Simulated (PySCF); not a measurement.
# AtN (triplet) at other levels of theory, part 2 of 4

PySCF 2.14.0; each run moves one setting of the base script, with the edits that it forces.

## Step 4: Revtpss (UKS)

Variant 2 changes functional: none (Hartree–Fock) → revtpss; SCF type: UHF → UKS; step after the SCF: mp2 → analyze.

The input, input.py:

```python
from pyscf import gto, dft

mol = gto.M(
    atom='At 0 0 0; N 0 0 1.976',
    basis='jorge-dzp',
    charge=0,
    spin=2,
    symmetry=True,
    verbose=4,
)
mf = dft.UKS(mol, xc='revtpss')
mf.kernel()
mf.analyze()
print('orbital energies (hartree):', [e[max(0, n-3):n+3].round(4) for e, n in zip(mf.mo_energy, mol.nelec)])
```

Command:

```sh
$ OMP_NUM_THREADS=1 python input.py
```

Output:

```text
[lines on the frontier levels of each cycle are left out]
[... 32 set-up lines left out, the same as in an earlier log ...]
******** <class 'pyscf.dft.uks_symm.SymAdaptedUKS'> ********
method = SymAdaptedUKS
[... 13 set-up lines left out, the same as in an earlier log ...]
XC library pyscf.dft.libxc version 7.0.0
    S. Lehtola, C. Steigemann, M. J.T. Oliveira, and M. A.L. Marques.,  SoftwareX 7, 1–5 (2018)
XC functionals = revtpss
    J. P. Perdew, A. Ruzsinszky, G. I. Csonka, L. A. Constantin, and J. Sun.,  Phys. Rev. Lett. 103, 026403 (2009)
    J. P. Perdew, A. Ruzsinszky, G. I. Csonka, L. A. Constantin, and J. Sun.,  Phys. Rev. Lett. 106, 179902 (2011)
    J. P. Perdew, A. Ruzsinszky, G. I. Csonka, L. A. Constantin, and J. Sun.,  Phys. Rev. Lett. 103, 026403 (2009)
    J. P. Perdew, A. Ruzsinszky, G. I. Csonka, L. A. Constantin, and J. Sun.,  Phys. Rev. Lett. 106, 179902 (2011)
radial grids:
    Treutler-Ahlrichs [JCP 102, 346 (1995); DOI:10.1063/1.469408] (M4) radial grids
[... 1 set-up line left out, the same as in an earlier log ...]
becke partition: Becke, JCP 88, 2547 (1988); DOI:10.1063/1.454033
pruning grids: <function nwchem_prune>
grids dens level: 3
symmetrized grids: True
atomic radii adjust function: <function treutler_atomic_radii_adjust>
small_rho_cutoff = 0
[... 3 set-up lines left out, the same as in an earlier log ...]
tot grids = 37912
init E= -20084.6942423126

cycle= 1 E= -21308.0692792968  delta_E= -1.22e+03  |g|= 15.6  |ddm|= 5.36
cycle= 2 E= -21308.2077474954  delta_E= -0.138  |g|= 0.474  |ddm|= 0.937
cycle= 3 E= -21307.4814983828  delta_E= 0.726  |g|= 1.18  |ddm|= 1.57
cycle= 4 E= -21308.2492450649  delta_E= -0.768  |g|= 0.119  |ddm|= 1.41
cycle= 5 E= -21308.2560485172  delta_E= -0.0068  |g|= 0.0366  |ddm|= 0.282
cycle= 6 E= -21308.2564357353  delta_E= -0.000387  |g|= 0.00357  |ddm|= 0.0754
cycle= 7 E= -21308.2564411005  delta_E= -5.37e-06  |g|= 0.00199  |ddm|= 0.00969
cycle= 8 E= -21308.256442805  delta_E= -1.7e-06  |g|= 0.000341  |ddm|= 0.00287
cycle= 9 E= -21308.2564428946  delta_E= -8.96e-08  |g|= 9.1e-05  |ddm|= 0.000735
cycle= 10 E= -21308.2564429008  delta_E= -6.2e-09  |g|= 1.96e-05  |ddm|= 0.00024
cycle= 11 E= -21308.2564429013  delta_E= -4.69e-10  |g|= 5.33e-06  |ddm|= 7.02e-05
Extra cycle  E= -21308.2564429012  delta_E= 4.37e-11  |g|= 4.95e-06  |ddm|= 1.47e-05
converged SCF energy = -21308.2564429012  <S^2> = 2.0053344  2S+1 = 3.0035542
**** SCF Summaries ****
Total Energy =                      -21308.256442901241826
Nuclear Repulsion Energy =             159.342328186943348
One-electron Energy =               -29612.079888947435393
Two-electron Energy =                 8144.481117859249025
Two-electron Coulomb Energy =         8531.573498900206687
DFT Exchange-Correlation Energy =     -387.092381040958060
TODO: total wave-function symmetry for Coov
alpha occupancy for each irrep:     A1  E1x  E1y  E2x  E2y  E3x  E3y
                                    21   11   11    0    0    0    0
beta  occupancy for each irrep:     A1  E1x  E1y  E2x  E2y  E3x  E3y
                                    21   10   10    0    0    0    0
**** MO energy ****
alpha MO #1 (A1 #1), energy= -3132.92756847904 occ= 1
alpha MO #2 (A1 #2), energy= -534.426061316334 occ= 1
alpha MO #3 (A1 #3), energy= -515.468724927033 occ= 1
alpha MO #4 (E1x #1), energy= -515.467922955175 occ= 1
alpha MO #5 (E1y #1), energy= -515.467922955175 occ= 1
alpha MO #6 (A1 #4), energy= -130.436428528365 occ= 1
alpha MO #7 (A1 #5), energy= -120.881216330327 occ= 1
alpha MO #8 (E1x #2), energy= -120.87790427405 occ= 1
alpha MO #9 (E1y #2), energy= -120.87790427405 occ= 1
alpha MO #10 (A1 #6), energy= -104.566050626886 occ= 1
alpha MO #11 (E1x #3), energy= -104.56555407717 occ= 1
alpha MO #12 (E1y #3), energy= -104.56555407717 occ= 1
alpha MO #13 (E2x #1), energy= -104.564226158524 occ= 1
alpha MO #14 (E2y #1), energy= -104.564226158524 occ= 1
alpha MO #15 (A1 #7), energy= -30.401150135797 occ= 1
alpha MO #16 (A1 #8), energy= -26.2870639059001 occ= 1
alpha MO #17 (E1x #4), energy= -26.2818752002941 occ= 1
alpha MO #18 (E1y #4), energy= -26.2818752002941 occ= 1
alpha MO #19 (A1 #9), energy= -18.0862623120239 occ= 1
alpha MO #20 (E1x #5), energy= -18.0845894976559 occ= 1
alpha MO #21 (E1y #5), energy= -18.0845894976559 occ= 1
alpha MO #22 (E2x #2), energy= -18.0810419579554 occ= 1
alpha MO #23 (E2y #2), energy= -18.0810419579554 occ= 1
alpha MO #24 (A1 #10), energy= -14.2035332343772 occ= 1
alpha MO #25 (A1 #11), energy= -8.52277243805706 occ= 1
alpha MO #26 (E1x #6), energy= -8.52223108448774 occ= 1
alpha MO #27 (E1y #6), energy= -8.52223108448774 occ= 1
alpha MO #28 (E2x #3), energy= -8.52063467777822 occ= 1
alpha MO #29 (E2y #3), energy= -8.52063467777822 occ= 1
alpha MO #30 (E3x #1), energy= -8.51806847274441 occ= 1
alpha MO #31 (E3y #1), energy= -8.51806847274441 occ= 1
alpha MO #32 (A1 #12), energy= -5.64664281197702 occ= 1
alpha MO #33 (A1 #13), energy= -4.20021386010827 occ= 1
alpha MO #34 (E1x #7), energy= -4.18852911278779 occ= 1
alpha MO #35 (E1y #7), energy= -4.18852911278779 occ= 1
alpha MO #36 (A1 #14), energy= -1.58071920795845 occ= 1
alpha MO #37 (E1x #8), energy= -1.57251063378266 occ= 1
alpha MO #38 (E1y #8), energy= -1.57251063378266 occ= 1
alpha MO #39 (E2x #4), energy= -1.56143669066766 occ= 1
alpha MO #40 (E2y #4), energy= -1.56143669066766 occ= 1
alpha MO #41 (A1 #15), energy= -0.790018585537261 occ= 1
alpha MO #42 (A1 #16), energy= -0.545886124704708 occ= 1
alpha MO #43 (E1x #9), energy= -0.328584977519609 occ= 1
alpha MO #44 (E1y #9), energy= -0.328584977519609 occ= 1
alpha MO #45 (A1 #17), energy= -0.32387377072542 occ= 1
alpha MO #46 (E1x #10), energy= -0.219213599020845 occ= 1
alpha MO #47 (E1y #10), energy= -0.219213599020845 occ= 1
alpha MO #48 (A1 #18), energy= -0.0744292835109839 occ= 0
alpha MO #49 (A1 #19), energy= 0.29056081037174 occ= 0
alpha MO #50 (E1x #11), energy= 0.291592701858349 occ= 0
alpha MO #51 (E1y #11), energy= 0.291592701858349 occ= 0
alpha MO #52 (A1 #20), energy= 0.299179255988658 occ= 0
alpha MO #53 (E1x #12), energy= 0.4858978595976 occ= 0
alpha MO #54 (E1y #12), energy= 0.4858978595976 occ= 0
alpha MO #55 (A1 #21), energy= 0.540956130876467 occ= 0
alpha MO #56 (A1 #22), energy= 0.928904264229136 occ= 0
alpha MO #57 (A1 #23), energy= 1.27998096597833 occ= 0
alpha MO #58 (E1x #13), energy= 1.29208636833249 occ= 0
alpha MO #59 (E1y #13), energy= 1.29208636833249 occ= 0
alpha MO #60 (E2x #5), energy= 1.30420624504134 occ= 0
alpha MO #61 (E2y #5), energy= 1.30420624504134 occ= 0
alpha MO #62 (E3x #2), energy= 1.31357062130372 occ= 0
alpha MO #63 (E3y #2), energy= 1.31357062130372 occ= 0
alpha MO #64 (E1x #14), energy= 1.72702737168504 occ= 0
alpha MO #65 (E1y #14), energy= 1.72702737168504 occ= 0
alpha MO #66 (A1 #24), energy= 1.72805249515255 occ= 0
alpha MO #67 (E2x #6), energy= 1.82731355977862 occ= 0
alpha MO #68 (E2y #6), energy= 1.82731355977862 occ= 0
alpha MO #69 (E2x #7), energy= 1.91224321675545 occ= 0
alpha MO #70 (E2y #7), energy= 1.91224321675545 occ= 0
alpha MO #71 (E1x #15), energy= 2.0645926199505 occ= 0
alpha MO #72 (E1y #15), energy= 2.0645926199505 occ= 0
alpha MO #73 (A1 #25), energy= 2.5898494152381 occ= 0
alpha MO #74 (A1 #26), energy= 25.0752533079349 occ= 0
alpha MO #75 (E1x #16), energy= 138.888251679827 occ= 0
alpha MO #76 (E1y #16), energy= 138.888251679827 occ= 0
alpha MO #77 (A1 #27), energy= 138.974244152161 occ= 0
alpha MO #78 (A1 #28), energy= 6244.44788461759 occ= 0
beta  MO #1 (A1 #1), energy= -3132.927418447 occ= 1
beta  MO #2 (A1 #2), energy= -534.42598486912 occ= 1
beta  MO #3 (A1 #3), energy= -515.468674891618 occ= 1
beta  MO #4 (E1x #1), energy= -515.467732324897 occ= 1
beta  MO #5 (E1y #1), energy= -515.467732324897 occ= 1
beta  MO #6 (A1 #4), energy= -130.436328637611 occ= 1
beta  MO #7 (A1 #5), energy= -120.881180066781 occ= 1
beta  MO #8 (E1x #2), energy= -120.877735865784 occ= 1
beta  MO #9 (E1y #2), energy= -120.877735865784 occ= 1
beta  MO #10 (A1 #6), energy= -104.565981726425 occ= 1
beta  MO #11 (E1x #3), energy= -104.565454551243 occ= 1
beta  MO #12 (E1y #3), energy= -104.565454551243 occ= 1
beta  MO #13 (E2x #1), energy= -104.564030553531 occ= 1
beta  MO #14 (E2y #1), energy= -104.564030553531 occ= 1
beta  MO #15 (A1 #7), energy= -30.4009954603615 occ= 1
beta  MO #16 (A1 #8), energy= -26.2869651751015 occ= 1
beta  MO #17 (E1x #4), energy= -26.2816436639569 occ= 1
beta  MO #18 (E1y #4), energy= -26.2816436639569 occ= 1
beta  MO #19 (A1 #9), energy= -18.0861618049548 occ= 1
beta  MO #20 (E1x #5), energy= -18.0843898843161 occ= 1
beta  MO #21 (E1y #5), energy= -18.0843898843161 occ= 1
beta  MO #22 (E2x #2), energy= -18.0807764283062 occ= 1
beta  MO #23 (E2y #2), energy= -18.0807764283062 occ= 1
beta  MO #24 (A1 #10), energy= -14.1709855828289 occ= 1
beta  MO #25 (A1 #11), energy= -8.52261024850308 occ= 1
beta  MO #26 (E1x #6), energy= -8.52201786419525 occ= 1
beta  MO #27 (E1y #6), energy= -8.52201786419525 occ= 1
beta  MO #28 (E2x #3), energy= -8.52031713706871 occ= 1
beta  MO #29 (E2y #3), energy= -8.52031713706871 occ= 1
beta  MO #30 (E3x #1), energy= -8.51769532523415 occ= 1
beta  MO #31 (E3y #1), energy= -8.51769532523415 occ= 1
beta  MO #32 (A1 #12), energy= -5.64607987680181 occ= 1
beta  MO #33 (A1 #13), energy= -4.19979900044952 occ= 1
beta  MO #34 (E1x #7), energy= -4.18786130194695 occ= 1
beta  MO #35 (E1y #7), energy= -4.18786130194695 occ= 1
beta  MO #36 (A1 #14), energy= -1.57982698741251 occ= 1
beta  MO #37 (E1x #8), energy= -1.5716479005834 occ= 1
beta  MO #38 (E1y #8), energy= -1.5716479005834 occ= 1
beta  MO #39 (E2x #4), energy= -1.55978834684011 occ= 1
beta  MO #40 (E2y #4), energy= -1.55978834684011 occ= 1
beta  MO #41 (A1 #15), energy= -0.724818882210592 occ= 1
beta  MO #42 (A1 #16), energy= -0.513481668682839 occ= 1
beta  MO #43 (A1 #17), energy= -0.299487520921875 occ= 1
beta  MO #44 (E1x #9), energy= -0.282290343946471 occ= 1
beta  MO #45 (E1y #9), energy= -0.282290343946471 occ= 1
beta  MO #46 (E1x #10), energy= -0.123546964874663 occ= 0
beta  MO #47 (E1y #10), energy= -0.123546964874663 occ= 0
beta  MO #48 (A1 #18), energy= -0.0541794047118174 occ= 0
beta  MO #49 (E1x #11), energy= 0.29698312599308 occ= 0
beta  MO #50 (E1y #11), energy= 0.29698312599308 occ= 0
beta  MO #51 (A1 #19), energy= 0.299104011097285 occ= 0
beta  MO #52 (A1 #20), energy= 0.308120637937451 occ= 0
beta  MO #53 (E1x #12), energy= 0.565822370719872 occ= 0
beta  MO #54 (E1y #12), energy= 0.565822370719872 occ= 0
beta  MO #55 (A1 #21), energy= 0.572106551795045 occ= 0
beta  MO #56 (A1 #22), energy= 1.00240722713884 occ= 0
beta  MO #57 (A1 #23), energy= 1.28605412337573 occ= 0
beta  MO #58 (E1x #13), energy= 1.29545269167124 occ= 0
beta  MO #59 (E1y #13), energy= 1.29545269167124 occ= 0
beta  MO #60 (E2x #5), energy= 1.30591548652721 occ= 0
beta  MO #61 (E2y #5), energy= 1.30591548652721 occ= 0
beta  MO #62 (E3x #2), energy= 1.31663489431655 occ= 0
beta  MO #63 (E3y #2), energy= 1.31663489431655 occ= 0
beta  MO #64 (A1 #24), energy= 1.7709667449435 occ= 0
beta  MO #65 (E1x #14), energy= 1.78014368674673 occ= 0
beta  MO #66 (E1y #14), energy= 1.78014368674673 occ= 0
beta  MO #67 (E2x #6), energy= 1.90974893935037 occ= 0
beta  MO #68 (E2y #6), energy= 1.90974893935037 occ= 0
beta  MO #69 (E2x #7), energy= 1.97939221076642 occ= 0
beta  MO #70 (E2y #7), energy= 1.97939221076642 occ= 0
beta  MO #71 (E1x #15), energy= 2.10805394756082 occ= 0
beta  MO #72 (E1y #15), energy= 2.10805394756082 occ= 0
beta  MO #73 (A1 #25), energy= 2.63622355682021 occ= 0
beta  MO #74 (A1 #26), energy= 25.1280475147851 occ= 0
beta  MO #75 (E1x #16), energy= 138.888484652239 occ= 0
beta  MO #76 (E1y #16), energy= 138.888484652239 occ= 0
beta  MO #77 (A1 #27), energy= 138.974354495773 occ= 0
beta  MO #78 (A1 #28), energy= 6244.44831846767 occ= 0
 ** Mulliken pop alpha/beta on meta-lowdin orthogonal AOs **
 ** Mulliken pop       alpha | beta **
pop of  0 At 1s        0.97293 | 0.97293
pop of  0 At 2s        0.97122 | 0.97122
pop of  0 At 3s        0.98479 | 0.98479
pop of  0 At 4s        0.99229 | 0.99229
pop of  0 At 5s        0.99372 | 0.99372
pop of  0 At 6s        0.93102 | 0.92834
pop of  0 At 7s        0.04985 | 0.04902
pop of  0 At 8s        0.04952 | 0.04930
pop of  0 At 2px       0.99718 | 0.99718
pop of  0 At 2py       0.99718 | 0.99718
pop of  0 At 2pz       0.99718 | 0.99718
pop of  0 At 3px       0.99627 | 0.99627
pop of  0 At 3py       0.99627 | 0.99627
pop of  0 At 3pz       0.99623 | 0.99624
pop of  0 At 4px       0.99548 | 0.99545
pop of  0 At 4py       0.99548 | 0.99545
pop of  0 At 4pz       0.99538 | 0.99539
pop of  0 At 5px       0.99663 | 0.99656
pop of  0 At 5py       0.99663 | 0.99656
pop of  0 At 5pz       0.99660 | 0.99662
pop of  0 At 6px       0.99823 | 0.84363
pop of  0 At 6py       0.99823 | 0.84363
pop of  0 At 6pz       0.48210 | 0.52378
pop of  0 At 7px       0.00193 | 0.00149
pop of  0 At 7py       0.00193 | 0.00149
pop of  0 At 7pz       0.00815 | 0.00833
pop of  0 At 8px       0.01356 | 0.01345
pop of  0 At 8py       0.01356 | 0.01345
pop of  0 At 8pz       0.01370 | 0.01375
pop of  0 At 3dxy      1.00000 | 1.00000
pop of  0 At 3dyz      1.00000 | 1.00000
pop of  0 At 3dz^2     1.00000 | 1.00000
pop of  0 At 3dxz      1.00000 | 1.00000
pop of  0 At 3dx2-y2    1.00000 | 1.00000
pop of  0 At 4dxy      0.99972 | 0.99972
pop of  0 At 4dyz      0.99972 | 0.99972
pop of  0 At 4dz^2     0.99970 | 0.99970
pop of  0 At 4dxz      0.99972 | 0.99972
pop of  0 At 4dx2-y2    0.99972 | 0.99972
pop of  0 At 5dxy      0.99997 | 0.99998
pop of  0 At 5dyz      0.99983 | 0.99966
pop of  0 At 5dz^2     0.99885 | 0.99882
pop of  0 At 5dxz      0.99983 | 0.99966
pop of  0 At 5dx2-y2    0.99997 | 0.99998
pop of  0 At 6dxy      0.00030 | 0.00029
pop of  0 At 6dyz      0.00081 | 0.00044
pop of  0 At 6dz^2     0.00082 | 0.00094
pop of  0 At 6dxz      0.00081 | 0.00044
pop of  0 At 6dx2-y2    0.00030 | 0.00029
pop of  0 At 4f-3      0.99963 | 0.99963
pop of  0 At 4f-2      0.99963 | 0.99963
pop of  0 At 4f-1      0.99964 | 0.99964
pop of  0 At 4f+0      0.99964 | 0.99964
pop of  0 At 4f+1      0.99964 | 0.99964
pop of  0 At 4f+2      0.99963 | 0.99963
pop of  0 At 4f+3      0.99963 | 0.99963
pop of  0 At 5f-3      0.00037 | 0.00037
pop of  0 At 5f-2      0.00037 | 0.00037
pop of  0 At 5f-1      0.00085 | 0.00047
pop of  0 At 5f+0      0.00090 | 0.00094
pop of  0 At 5f+1      0.00085 | 0.00047
pop of  0 At 5f+2      0.00037 | 0.00037
pop of  0 At 5f+3      0.00037 | 0.00037
pop of  1 N 1s        0.99997 | 0.99998
pop of  1 N 2s        0.96147 | 0.94666
pop of  1 N 3s        0.00207 | 0.00301
pop of  1 N 4s        0.00014 | 0.00022
pop of  1 N 2px       0.99283 | 0.15492
pop of  1 N 2py       0.99283 | 0.15492
pop of  1 N 2pz       0.59962 | 0.57432
pop of  1 N 3px       0.00602 | 0.00071
pop of  1 N 3py       0.00602 | 0.00071
pop of  1 N 3pz       0.00028 | 0.00062
pop of  1 N 3dxy      0.00000 | 0.00000
pop of  1 N 3dyz      0.00103 | 0.00041
pop of  1 N 3dz^2     0.00185 | 0.00225
pop of  1 N 3dxz      0.00103 | 0.00041
pop of  1 N 3dx2-y2    0.00000 | 0.00000
In total            47.00000 | 45.00000
 ** Mulliken atomic charges   ( Nelec_alpha | Nelec_beta ) **
charge of  0At =      0.40433  (    42.43483     42.16084 )
charge of  1N =     -0.40433  (     4.56517      2.83916 )
Dipole moment(X, Y, Z, Debye):  0.00000,  0.00000, -2.20230
orbital energies (hartree): [array([-0.3239, -0.2192, -0.2192, -0.0744,  0.2906,  0.2916]), array([-0.2995, -0.2823, -0.2823, -0.1235, -0.1235, -0.0542])]
```

Run time: 15 s. Hardware: 1 thread of Arm Neoverse V1, shared host; peak memory 0.3 GiB.

Outcome: E(SCF) = -21308.256443 Eh, 11 cycles, ⟨S²⟩ = 2.005, μ = 2.20 D.

[end of part 2 of 4]
